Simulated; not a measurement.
# BaTiO3: stress in a strained cell

BaTiO3 is deformed so: equal xx and yy strain of +2 %. What stress and forces result, by LAPW, PAW and all-electron datasets made for the crystal?

Program: an electronic-structure code. Level of theory: DFT PBE, scalar-relativistic. These are calculated values, not measurements.

## 1. Starting point

Symmetry: Amm2, No. 38, orthorhombic system. Conventional cell: a = 3.984 Å, b = 5.674 Å, c = 5.692 Å, α = 90.00°, β = 90.00°, γ = 90.00°. Ba (site symmetry mm2) has 12 O at 2.80 to 2.89 Å as nearest neighbours. Ti (site symmetry mm2) has 6 O at 1.95 to 2.07 Å as nearest neighbours. O (site symmetry mm2) has 2 Ti at 1.99 Å and 4 Ba at 2.80 to 2.89 Å as nearest neighbours. Around O (site symmetry m) lie 2 Ti at 1.95 to 2.07 Å and 4 Ba at 2.82 to 2.84 Å.

Coordinates:

```cif
data_structure
_symmetry_space_group_name_H-M 'P 1'
_symmetry_Int_Tables_number 1
_cell_length_a 3.9841
_cell_length_b 4.0184
_cell_length_c 4.0184
_cell_angle_alpha 89.824
_cell_angle_beta 90.000
_cell_angle_gamma 90.000
_cell_volume 64.33
loop_
_atom_site_label
_atom_site_type_symbol
_atom_site_fract_x
_atom_site_fract_y
_atom_site_fract_z
_atom_site_occupancy
Ba1 Ba 0.00000 0.00000 0.00000 1
Ti1 Ti 0.50000 0.50790 0.50790 1
O1 O 0.00000 0.49210 0.49210 1
O2 O 0.50000 0.50251 0.99371 1
O3 O 0.50000 0.99371 0.50251 1
```

Atoms are numbered in the order of the input: Ba1, Ti2, O3, O4, O5.

## 2. After the deformation

Space group Amm2 before, Amm2 after.

## 3. Full-potential LAPW

Input file input.yaml:

```yaml
crystal:
  lattice:
    - [4.063782, 0.0, 0.0]
    - [0.0, 2.893791, 2.8458]
    - [0.0, -2.893791, 2.8458]
  atoms:
    - { symbol: Ba, position: [0.0, 0.0, 0.0] }
    - { symbol: Ti, position: [0.5, 0.5079, 0.5079] }
    - { symbol: O, position: [0.0, 0.4921, 0.4921] }
    - { symbol: O, position: [0.5, 0.50251, 0.99371] }
    - { symbol: O, position: [0.5, 0.99371, 0.50251] }
kpoints:
  mp_grid: { grid: [8, 8, 8] }
  band_path:
    path:
      - [0.0, 0.0, 0.0]
      - [0.0, 0.5, -0.5]
      - [0.0, 0.5082233056, -0.4917766944]
      - [0.0, 0.4917766944, 0.4917766944]
      - [0.0, 0.0, 0.0]
      - [0.5, 0.0, 0.0]
      - [0.5, 0.4917766944, 0.4917766944]
      - [0.5, 0.5082233056, -0.4917766944]
      - [0.5, 0.5, -0.5]
    npoints: 5
scf:
  occupations: { method: fermi_dirac, width: 0.05 }
hamiltonian:
  xc: pbe
  pseudopotentials: { kind: all_electron, lapw: { basis_error: 0.001 } }
output:
  forces: true
  stress: true
  eigenvalues: true
```

Started as:

```console
$ dft run input.yaml --threads 2 --pin off --max-ram 6144MiB --backend cpu --events-out ev --progress --plain --runs-dir out
```

The log of the run:

```text
LAPW: plane waves up to 10.218 Å⁻¹, error target 1.0e-3 eV per atom; small_component_spin mean_spin; O in spheres of 0.920 Å, 8 of its electrons in bands, Dirac shells []; Ti in spheres of 1.052 Å, 20 of its electrons in bands, Dirac shells []; Ba in spheres of 1.142 Å, 28 of its electrons in bands, Dirac shells []
Engine: dft
Pseudopotentials: kind: all_electron
Pseudopotential: Ba, LAPW, valence charge 28, Koelling and Harmon's equation, gaussian nucleus
Pseudopotential: Ti, LAPW, valence charge 20, Koelling and Harmon's equation, gaussian nucleus
Pseudopotential: O, LAPW, valence charge 8, Koelling and Harmon's equation, gaussian nucleus
Functional definition: PBE
  parameter kappa = 0.804
  parameter beta = 0.06672455060314922
  exchange = pbe_x(kappa = kappa, mu = beta*pi^2/3)
  correlation = pbe_c(beta = beta)
Crystal: 5 atoms, lattice volume = 66.932 Å³
Basis set: ecut = 397.7795603218692 eV, 1213 PW (Γ), exchange–correlation at level 2
Bands: 44, of which v1, the nominal top of the filled ones, is band 36 counted from 1 (35 counted from 0)
Symmetry: 4 space group operations
Space group: Amm2 (ITA 38), of the structure as read, at distance tolerance 4.1e-5 Å
k-points: 105 of 512 (time reversal used)
Non-local potential: Ba, projectors of the file, none
Non-local potential: Ti, projectors of the file, none
Non-local potential: O, projectors of the file, none
Initial density: superposition of atomic densities (chi_scale 0.1, normalization cell, long waves kept (reshape's long-wave potential 0.00 eV rms))
Initial wavefunctions: plane waves of lowest kinetic energy (no species holds an atomic orbital)
Functional: x = pbe(κ = 0.804, μ = 0.2195149727645171), c = pbe(β = 0.06672455060314922)
iter 1 solved again at ethr=2.02e-2 eV; its pass at ethr=1.00e-1 eV (dr2=1.45e1 eV) is discarded
SCF iter   1: F=—  HF=-250765.242488 eV  |F-HF|=—  |Δ(HF+E_count)|=         —  Δρ=1.33e-1  dr2=1.45e1  ethr=2.02e-2  ⟨swp⟩=2.0  Hψ=29869  notcnv=0
preconditioner: auto → Resta (q_TF=auto, 2.762 Å⁻¹)  ε∞=3.3  [insulator: Δε(μ)=6.085 eV  Ē_g=18.639 eV  σ=0.050 eV  W_gap=1.00  n_scr=26 (ndim 8)  ℏωp=28.0 eV  f_vac=0.000  D(μ)=0.00/eV (n_scr^D=0)  ε∞_Penn≈3.3]
SCF iter   2: F=—  HF=-250761.756264 eV  |F-HF|=—  |Δ(HF+E_count)|=    3.49e0  Δρ=1.10e-1  dr2=1.20e1  ethr=2.02e-2  ⟨swp⟩=3.0  Hψ=15946  notcnv=0
preconditioner: auto → Kerker (q_TF=auto, 2.762 Å⁻¹)  [metal: Δε(μ)=0.020 eV  Ē_g=11.859 eV  σ=0.050 eV  W_gap=0.10  n_scr=26 (ndim 8)  ℏωp=25.7 eV  f_vac=0.000  D(μ)=2.55/eV (n_scr^D=18)]
SCF iter   3: F=—  HF=-250759.214851 eV  |F-HF|=—  |Δ(HF+E_count)|=    2.54e0  Δρ=4.82e-2  dr2=2.03e0  ethr=1.67e-2  ⟨swp⟩=3.0  Hψ=13893  notcnv=0
SCF iter   4: F=—  HF=-250758.861896 eV  |F-HF|=—  |Δ(HF+E_count)|=   3.53e-1  Δρ=2.81e-2  dr2=6.87e-1  ethr=2.82e-3  ⟨swp⟩=2.0  Hψ=15086  notcnv=0
SCF iter   5: F=—  HF=-250758.932193 eV  |F-HF|=—  |Δ(HF+E_count)|=         —  Δρ=2.24e-2  dr2=5.31e-1  ethr=9.54e-4  ⟨swp⟩=3.0  Hψ=15786  notcnv=0
the basis was enlarged: its passes take 4.2 MiB over the memory plan, 2 of 2 planned eigensolver slots
SCF iter   6: F=—  HF=-250758.818857 eV  |F-HF|=—  |Δ(HF+E_count)|=   1.13e-1  Δρ=1.14e-2  dr2=1.41e-1  ethr=7.38e-4  ⟨swp⟩=2.0  Hψ=14119  notcnv=0
SCF iter   7: F=—  HF=-250758.784655 eV  |F-HF|=—  |Δ(HF+E_count)|=   3.42e-2  Δρ=3.52e-3  dr2=1.57e-2  ethr=1.96e-4  ⟨swp⟩=2.0  Hψ=14978  notcnv=0
SCF iter   8: F=—  HF=-250758.781966 eV  |F-HF|=—  |Δ(HF+E_count)|=   2.69e-3  Δρ=2.13e-3  dr2=6.16e-3  ethr=2.18e-5  ⟨swp⟩=2.0  Hψ=14413  notcnv=0
SCF iter   9: F=—  HF=-250758.780767 eV  |F-HF|=—  |Δ(HF+E_count)|=   1.20e-3  Δρ=1.15e-3  dr2=1.65e-3  ethr=8.56e-6  ⟨swp⟩=2.0  Hψ=14524  notcnv=0
iter 10 solved again at ethr=3.08e-8 eV; its pass at ethr=2.30e-6 eV (dr2=2.22e-5 eV) is discarded
SCF iter  10: F=—  HF=-250758.780343 eV  |F-HF|=—  |Δ(HF+E_count)|=   4.24e-4  Δρ=1.44e-4  dr2=2.21e-5  ethr=3.08e-8  ⟨swp⟩=2.0  Hψ=23742  notcnv=0
SCF iter  11: F=—  HF=-250758.780339 eV  |F-HF|=—  |Δ(HF+E_count)|=   4.62e-6  Δρ=4.62e-5  dr2=1.22e-6  ethr=3.07e-8  ⟨swp⟩=2.0  Hψ=14385  notcnv=0
SCF iter  12: F=—  HF=-250758.780339 eV  |F-HF|=—  |Δ(HF+E_count)|=   8.81e-7  Δρ=2.01e-5  dr2=3.25e-7  ethr=1.70e-9  ⟨swp⟩=3.0  Hψ=15303  notcnv=0
SCF iter  13: F=—  HF=-250758.780339 eV  |F-HF|=—  |Δ(HF+E_count)|=   3.17e-8  Δρ=1.05e-5  dr2=1.18e-7  ethr=4.51e-10  ⟨swp⟩=3.0  Hψ=15240  notcnv=0
SCF iter  14: F=-250758.780339 eV  HF=-250758.780339 eV  |F-HF|=9.58e-9  |Δ(HF+E_count)|=   1.20e-8  Δρ=4.22e-6  dr2=1.99e-8  ethr=1.64e-10  ⟨swp⟩=2.0  Hψ=14385  notcnv=0
SCF 1 converged in 14 iterations: F = -250758.780339 eV  dr2 = 1.99e-8
NSCF: frozen V_eff on 41 k-points
SCF converged after 14 iterations
Free energy (F): -250758.780339 eV
Harris-Foulkes:  -250758.780339 eV  (|F-HF|=9.58e-9)
Internal energy: -250758.780339 eV  (E = F + TS)
E sigma→0 (E₀):  -250758.780339 eV
Fermi energy:    12.496413 eV
--- Per-component energies (eV) ---
  E_band       = -8740.505034
  E_kinetic    = 265471.565242
  E_xc         = -7241.254826
  E_electrostatic = -508989.090755  (all electrons and nuclei)
  E_smearing   = -0.000000  (= −TS)
  E_closure    = 0.000000  (closes the sum)
  E_atoms      = -250719.731630  (free atoms, spherical and without spin; not in F)
  Σ components = -250758.780339   (vs F -250758.780339, Δ=0.00e0)
  Basis errors (estimates in eV, not in F): energy 5.5e-4 per atom: plane waves 5.1e-4 (2.9e-4 summed), levels above the bands 1.5e-65, relativity 5.9e-8, radial functions 3.8e-5, core shells 5.5e-8; eigenvalues (radial functions only) 4.6e-6; not estimated: angular momenta, meshes, grids; target (lapw.basis_error) 1.0e-3; muffin-tin radii O 0.920 Å, Ti 1.052 Å, Ba 1.142 Å
--- Forces (eV/Å), atoms counted from 1 ---
  atom   1  Ba    -0.00000000     0.00000000     0.07744388
  atom   2  Ti    -0.00000000     0.00000000     0.28984436
  atom   3  O     -0.00000000     0.00000000     0.11905399
  atom   4  O      0.00000000     0.10541005    -0.24318560
  atom   5  O      0.00000000    -0.10541005    -0.24318560
  max |Σ_I F_I| component: 2.90e-5 eV/Å
--- Stress (GPa, compression-positive) ---
       -4.699588       0.000000       0.000000
        0.000000      -5.906140      -0.000000
        0.000000      -0.000000      -2.127980
  P = ⅓ Tr σ = -4.2446 GPa (-42.446 kbar)
--- Band table (eV; the first three rows and the last of 105) ---
  k-point 0: bands = ["-519.9827", "-492.4088", "-492.4088", "-492.3802", "-427.2196", "-427.2192", "-427.2167", "-222.8447", "-159.9668", "-159.9664", "-159.9650", "-68.7532", "-68.7525", "-68.7514", "-68.7504", "-68.7501", "-45.1160", "-21.3295", "-21.3149", "-21.3148", "-13.1808", "-5.1664", "-4.5067", "-4.4802", "1.6220", "1.6363", "1.6653", "9.2556", "9.2987", "9.3519", "10.5006", "10.5120", "10.5246", "11.3404", "11.3590", "11.4323", "13.3711", "13.3820", "13.3974", "15.3124", "15.3323", "16.6899", "16.6977", "18.5696"]
  k-point 1: bands = ["-519.9827", "-492.4088", "-492.4088", "-492.3802", "-427.2196", "-427.2192", "-427.2167", "-222.8447", "-159.9668", "-159.9664", "-159.9650", "-68.7532", "-68.7525", "-68.7514", "-68.7504", "-68.7501", "-45.1159", "-21.3332", "-21.3173", "-21.3146", "-13.1670", "-5.1661", "-4.5018", "-4.4754", "1.6563", "1.6570", "1.7023", "9.0553", "9.2641", "9.2804", "10.3109", "10.3414", "10.4452", "11.0276", "11.2466", "11.3077", "13.3989", "13.6538", "13.6633", "15.3174", "15.7288", "16.9505", "16.9753", "18.9360"]
  k-point 2: bands = ["-519.9827", "-492.4088", "-492.4088", "-492.3802", "-427.2196", "-427.2192", "-427.2167", "-222.8447", "-159.9668", "-159.9664", "-159.9650", "-68.7532", "-68.7525", "-68.7514", "-68.7504", "-68.7501", "-45.1156", "-21.3456", "-21.3193", "-21.3140", "-13.1333", "-5.2042", "-4.4759", "-4.4317", "1.7082", "1.7150", "1.8153", "8.4942", "9.1532", "9.1700", "9.9891", "10.0491", "10.2031", "10.3978", "11.0664", "11.1100", "13.4375", "14.2264", "14.2381", "15.3182", "16.4553", "17.5987", "17.6941", "19.8567"]
  k-point 104: bands = ["-519.9827", "-492.4088", "-492.4088", "-492.3802", "-427.2196", "-427.2192", "-427.2167", "-222.8447", "-159.9668", "-159.9664", "-159.9650", "-68.7532", "-68.7525", "-68.7514", "-68.7505", "-68.7501", "-45.1137", "-21.3667", "-21.3537", "-21.3518", "-12.9661", "-4.3387", "-4.2993", "-4.2910", "1.0139", "1.0198", "1.0275", "7.2364", "7.9052", "7.9543", "9.1898", "9.2024", "9.2887", "11.5585", "11.5698", "11.5926", "15.5116", "15.5628", "15.5681", "18.0859", "18.2309", "18.2388", "18.8944", "18.9352"]
```

Run time: 3.2 min. Hardware: 2 threads of Arm Neoverse V1, shared host; peak memory 0.98 GiB.


## 4. Frozen-core PAW

Input file input.yaml:

```yaml
crystal:
  lattice:
    - [4.063782, 0.0, 0.0]
    - [0.0, 2.893791, 2.8458]
    - [0.0, -2.893791, 2.8458]
  atoms:
    - { symbol: Ba, position: [0.0, 0.0, 0.0] }
    - { symbol: Ti, position: [0.5, 0.5079, 0.5079] }
    - { symbol: O, position: [0.0, 0.4921, 0.4921] }
    - { symbol: O, position: [0.5, 0.50251, 0.99371] }
    - { symbol: O, position: [0.5, 0.99371, 0.50251] }
kpoints:
  mp_grid: { grid: [8, 8, 8] }
scf:
  occupations: { method: fermi_dirac, width: 0.05 }
hamiltonian:
  xc: pbe
  pseudopotentials: { kind: paw }
output:
  forces: true
  stress: true
  eigenvalues: true
  efg: { contact_densities: true }
```

Started as:

```console
$ dft run input.yaml --threads 2 --pin off --max-ram 6144MiB --backend cpu --events-out ev --progress --plain --runs-dir out
```

The log of the run:

```text
Ba: output.efg is read without spin–orbit coupling, which moves field gradients at and beside such atoms by some per cent and up to a factor of two; PAW files take it under magnetization.noncollinear and magnetization.spin_orbit
Engine: dft
Pseudopotentials: kind: paw
Pseudopotential: Ba, paw, valence charge 10, recommended cutoff 420 eV (normal)
Pseudopotential: Ti, paw, valence charge 12, recommended cutoff 420 eV (normal)
Pseudopotential: O, paw, valence charge 6, recommended cutoff 420 eV (normal)
Functional definition: PBE
  parameter kappa = 0.804
  parameter beta = 0.06672455060314922
  exchange = pbe_x(kappa = kappa, mu = beta*pi^2/3)
  correlation = pbe_c(beta = beta)
Crystal: 5 atoms, lattice volume = 66.932 Å³
Basis set: ecut = 420 eV, 1333 PW (Γ), exchange–correlation on 60×60×60 points (8 copies of the dense FFT grid, shifted against one another)
Bands: 25, of which v1, the nominal top of the filled ones, is band 20 counted from 1 (19 counted from 0)
Symmetry: 4 space group operations
Space group: Amm2 (ITA 38), of the structure as read, at distance tolerance 4.1e-5 Å
k-points: 105 of 512 (time reversal used)
Non-local potential: Ba, projectors of the file, l = 0: 3, l = 1: 2, l = 2: 2, l = 3: 2
Non-local potential: Ti, projectors of the file, l = 0: 3, l = 1: 2, l = 2: 3, l = 3: 1
Non-local potential: O, projectors of the file, l = 0: 2, l = 1: 2, l = 2: 1
PAW form: soft (Blöchl's): semilocal exchange-correlation on the pseudo side does not see the compensation charge
PAW one-centre angular grid: Ba, 194 points (default); XC on 64 Gauss nodes
PAW one-centre angular grid: Ti, 590 points (default); XC on 64 Gauss nodes
PAW one-centre angular grid: O, 110 points (default); XC on 64 Gauss nodes
Initial density: superposition of atomic densities (neutral atoms: chi_scale 0, normalization atom), corrected by the library's trained network
Initial wavefunctions: pseudopotential atomic-orbital guess
Functional: x = pbe(κ = 0.804, μ = 0.2195149727645171), c = pbe(β = 0.06672455060314922)
SCF iter   1: F=—  HF=-10159.540055 eV  |F-HF|=—  |Δ(HF+E_count)|=         —  Δρ=1.57e-3  dr2=1.11e-3  ethr=1.77e-3  ⟨swp⟩=6.1  Hψ=13049  notcnv=0
preconditioner: auto → Resta (q_TF=auto, 2.504 Å⁻¹)  ε∞=5.9  [insulator: Δε(μ)=1.766 eV  Ē_g=11.583 eV  σ=0.050 eV  W_gap=1.00  n_scr=18 (ndim 8)  ℏωp=25.7 eV  f_vac=0.000  D(μ)=0.00/eV (n_scr^D=0)  ε∞_Penn≈5.9]
SCF iter   2: F=—  HF=-10159.540321 eV  |F-HF|=—  |Δ(HF+E_count)|=   2.66e-4  Δρ=7.33e-4  dr2=2.58e-4  ethr=2.79e-6  ⟨swp⟩=2.0  Hψ=5244  notcnv=0
SCF iter   3: F=—  HF=-10159.540461 eV  |F-HF|=—  |Δ(HF+E_count)|=   1.40e-4  Δρ=1.24e-4  dr2=1.65e-5  ethr=6.44e-7  ⟨swp⟩=2.6  Hψ=4071  notcnv=0
SCF iter   4: F=—  HF=-10159.540471 eV  |F-HF|=—  |Δ(HF+E_count)|=   1.05e-5  Δρ=3.83e-5  dr2=1.00e-6  ethr=4.12e-8  ⟨swp⟩=2.3  Hψ=4246  notcnv=0
iter 5 did not close the SCF: its close was put off for the readings that it lacked (scf_convergence_deferred on its scf_iter line)
SCF iter   5: F=-10159.540471 eV  HF=-10159.540471 eV  |F-HF|=4.16e-9  |Δ(HF+E_count)|=   9.82e-8  Δρ=5.60e-6  dr2=1.15e-8  ethr=2.51e-9  ⟨swp⟩=2.5  Hψ=4595  notcnv=0
SCF iter   6: F=-10159.540471 eV  HF=-10159.540471 eV  |F-HF|=5.02e-10  |Δ(HF+E_count)|=   7.26e-9  Δρ=2.05e-6  dr2=1.63e-9  ethr=2.88e-11  ⟨swp⟩=5.4  Hψ=11526  notcnv=0
SCF 1 converged in 6 iterations: F = -10159.540471 eV  dr2 = 1.63e-9
SCF converged after 6 iterations
Free energy (F): -10159.540471 eV
Harris-Foulkes:  -10159.540471 eV  (|F-HF|=5.02e-10)
Internal energy: -10159.540471 eV  (E = F + TS)
E sigma→0 (E₀):  -10159.540471 eV
Fermi energy:    10.628901 eV
--- Per-component energies (eV) ---
  E_band       = -164.523056
  E_kinetic    = 965.408559
  E_local      = -2148.303612  (includes V_loc(G=0)·N_el)
  E_nonlocal   = 203.189537
  E_hartree    = 833.857318
  E_xc         = -490.248322
  E_vxc        = -544.463723  (∫ρ·V_xc dr)
  E_paw        = -6743.859321  (= ΣΔE_a)
  E_vpaw       = -308.076806  (= ΣTr[D̂ρ^β])
  E_aug_tail   = 0.007433  (compensation charges beyond the density's cutoff)
  E_ewald      = -2779.592063
  E_smearing   = -0.000000  (= −TS)
  E_closure    = 0.000000  (closes the sum)
  Σ components = -10159.540471   (vs F -10159.540471, Δ=0.00e0)
--- Forces (eV/Å), atoms counted from 1 ---
  atom   1  Ba    -0.00000000     0.00000000     0.07741589
  atom   2  Ti    -0.00000000     0.00000000     0.29057585
  atom   3  O     -0.00000000     0.00000000     0.11926405
  atom   4  O     -0.00000000     0.10590188    -0.24363359
  atom   5  O     -0.00000000    -0.10590188    -0.24363359
  max |Σ_I F_I| component: 1.14e-5 eV/Å
--- Stress (GPa, compression-positive) ---
       -4.723230       0.000000       0.000000
        0.000000      -5.925925      -0.000000
        0.000000      -0.000000      -2.145255
  P = ⅓ Tr σ = -4.2648 GPa (-42.648 kbar)
--- PAW observables at the nuclei: V_zz in 10²¹ V/m², potentials from the cell's mean, atoms counted from 1 ---
  atom   1  Ba V_zz =    -1.128924   η = 0.5851   by run symmetry: allowed
            electrostatic potential = -9627.025818 V   contact ρ = 2065456.997784 e/Å³
  atom   2  Ti V_zz =    -0.491140   η = 0.0189   by run symmetry: allowed
            electrostatic potential = -2529.146111 V   contact ρ = 56790.338999 e/Å³
  atom   3  O  V_zz =    +3.129069   η = 0.0001   by run symmetry: allowed
            electrostatic potential = -627.341222 V   contact ρ = 2157.527904 e/Å³
  atom   4  O  V_zz =    +2.775953   η = 0.0660   by run symmetry: allowed
            electrostatic potential = -627.318602 V   contact ρ = 2157.576288 e/Å³
  atom   5  O  V_zz =    +2.775953   η = 0.0660   by run symmetry: allowed
            electrostatic potential = -627.318602 V   contact ρ = 2157.576288 e/Å³
--- Band table (eV; the first three rows and the last of 105) ---
  k-point 0: bands = ["-46.9812", "-23.1928", "-23.1783", "-23.1780", "-15.0468", "-7.0369", "-6.3756", "-6.3491", "-0.2452", "-0.2309", "-0.2019", "7.3879", "7.4310", "7.4841", "8.6313", "8.6428", "8.6553", "9.4716", "9.4901", "9.5633", "11.5064", "11.5172", "11.5325", "13.4471", "13.4670"]
  k-point 1: bands = ["-46.9811", "-23.1964", "-23.1807", "-23.1777", "-15.0329", "-7.0366", "-6.3706", "-6.3442", "-0.2108", "-0.2101", "-0.1649", "7.1876", "7.3965", "7.4127", "8.4421", "8.4724", "8.5762", "9.1588", "9.3779", "9.4389", "11.5341", "11.7884", "11.7979", "13.4521", "13.8631"]
  k-point 2: bands = ["-46.9809", "-23.2086", "-23.1826", "-23.1771", "-14.9992", "-7.0745", "-6.3448", "-6.3006", "-0.1589", "-0.1520", "-0.0519", "6.6262", "7.2855", "7.3023", "8.1205", "8.1805", "8.3344", "8.5293", "9.1978", "9.2414", "11.5726", "12.3600", "12.3717", "13.4529", "14.5889"]
  k-point 104: bands = ["-46.9793", "-23.2292", "-23.2163", "-23.2141", "-14.8318", "-6.2076", "-6.1682", "-6.1599", "-0.8533", "-0.8475", "-0.8398", "5.3685", "6.0354", "6.0844", "7.3213", "7.3338", "7.4201", "9.6881", "9.6994", "9.7223", "13.6429", "13.6938", "13.6992", "16.2196", "16.3647"]
```

It took 11 s on 2 threads of Arm Neoverse V1, shared host; peak memory 0.47 GiB.

In short: pressure -4.26 GPa; gap on the k mesh 1.78 eV; largest force 0.291 eV/Å; Vzz Ba1 -1.13 (η = 0.59), Ti2 -0.49 (η = 0.02), O3 3.13 (η = 0.00), O4 2.78 (η = 0.07) (10²¹ V/m²).

(Continued in part 2 of 2.)
